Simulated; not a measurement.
Geometry optimisation, DFT PBE, scalar-relativistic, plane waves, PAW.

input.yaml

```yaml
crystal:
  lattice:
    - [0.0, 4.08, 4.08]
    - [4.08, 0.0, 4.08]
    - [4.08, 4.08, 0.0]
  atoms:
    - { symbol: Mg, position: [0.0, 0.0, 0.0] }
    - { symbol: O, position: [0.25, 0.25, 0.25] }
    - { symbol: Mg, position: [0.0, 0.0, 0.5] }
    - { symbol: O, position: [0.25, 0.25, 0.75] }
    - { symbol: Mg, position: [0.0, 0.5, 0.0] }
    - { symbol: O, position: [0.25, 0.75, 0.25] }
    - { symbol: Mg, position: [0.0, 0.5, 0.5] }
    - { symbol: O, position: [0.25, 0.75, 0.75] }
    - { symbol: Mg, position: [0.5, 0.0, 0.0] }
    - { symbol: O, position: [0.75, 0.25, 0.25] }
    - { symbol: Mg, position: [0.5, 0.0, 0.5] }
    - { symbol: O, position: [0.75, 0.25, 0.75] }
    - { symbol: Mg, position: [0.5, 0.5, 0.0] }
    - { symbol: O, position: [0.75, 0.75, 0.25] }
    - { symbol: Mg, position: [0.5, 0.5, 0.5] }
    - { symbol: O, position: [0.75, 0.75, 0.75] }
    - { symbol: B, position: [0.12120447, 0.62746064, 0.61089097], spin: 1.0 }
magnetization:
  spin_polarized: true
basis:
  ecutwfc: 420.0
kpoints:
  mp_grid: { grid: [2, 2, 2] }
hamiltonian:
  xc: pbe
  pseudopotentials: { kind: paw, paw: { folder: soft_1 } }
scf:
  occupations: { method: gaussian, width: 0.02 }
  lower_state_search: "off"
relax:
  f_tol: 0.03
  max_steps: 60
  adjacent_minimum: "off"
```

Command:

```bash
$ dft run input.yaml --threads 2 --pin off --max-ram 5120MiB --backend cpu --events-out ev --progress --plain --runs-dir out
```

Problem. Where does it end, and by what steps?

Solution. It converged. Limits of this set-up: coarse k mesh, a small cell, in which the defect meets its images. After 26 steps the energy has fallen by 8.315 eV; B17 moved furthest, 1.68 Å. Parted: Mg1–O6 (2.04 → 2.90 Å), Mg5–B17 (1.83 → 3.35 Å), O6–Mg7 (2.04 → 2.90 Å), O6–Mg13 (2.04 → 2.90 Å). Joined: Mg1–B17 (3.30 → 2.03 Å), O6–Mg11 (3.53 → 2.35 Å), Mg9–B17 (3.35 → 2.27 Å), Mg13–B17 (3.32 → 2.03 Å).

```csv
step,energy less start (eV),largest force component (eV/Å),accepted
0,0.0000,5.896,yes
1,-2.2092,3.705,yes
2,-4.4330,2.514,yes
3,-4.8947,1.367,yes
4,-5.2788,1.080,yes
5,-5.7134,0.771,yes
6,-5.8522,0.295,yes
7,-5.8969,0.411,yes
8,-5.9212,0.233,yes
9,-5.9915,0.365,yes
10,-5.9405,2.503,no
11,-6.0674,0.426,yes
12,-6.1454,0.663,yes
13,-6.3111,1.198,yes
14,-6.5338,2.133,yes
15,-7.0367,1.558,yes
16,-7.1893,4.706,yes
17,-7.5065,0.339,yes
18,-7.6056,0.508,yes
19,-7.4599,4.683,no
20,-7.7078,0.934,yes
21,-7.8196,1.108,yes
22,-7.9430,2.217,yes
23,-8.2793,0.760,yes
24,-8.3127,0.181,yes
25,-8.3141,0.085,yes
26,-8.3148,0.020,yes
```

```xyz
17
Lattice="0.0000 4.0800 4.0800 4.0800 0.0000 4.0800 4.0800 4.0800 0.0000" Properties=species:S:1:pos:R:3
Mg 0.014 -0.059 -0.104
O 2.129 2.024 2.010
Mg 2.198 2.023 -0.133
O 4.104 4.104 1.948
Mg 2.080 0.038 1.963
O 4.736 2.694 4.619
Mg 4.095 2.053 1.865
O 6.208 4.167 3.949
Mg -0.016 2.023 2.080
O 2.066 4.104 3.986
Mg 2.012 4.051 1.895
O 4.116 6.154 3.998
Mg 1.982 2.052 3.977
O 4.066 4.167 6.090
Mg 4.065 4.237 3.947
O 6.146 6.142 6.028
B 4.014 1.972 3.896
```

Whether the end is a true minimum wasn't checked by a vibrational analysis.

Time of the run: 2.6 min on 2 threads of Arm Neoverse V1, on a shared host, peak memory 0.5 GiB.
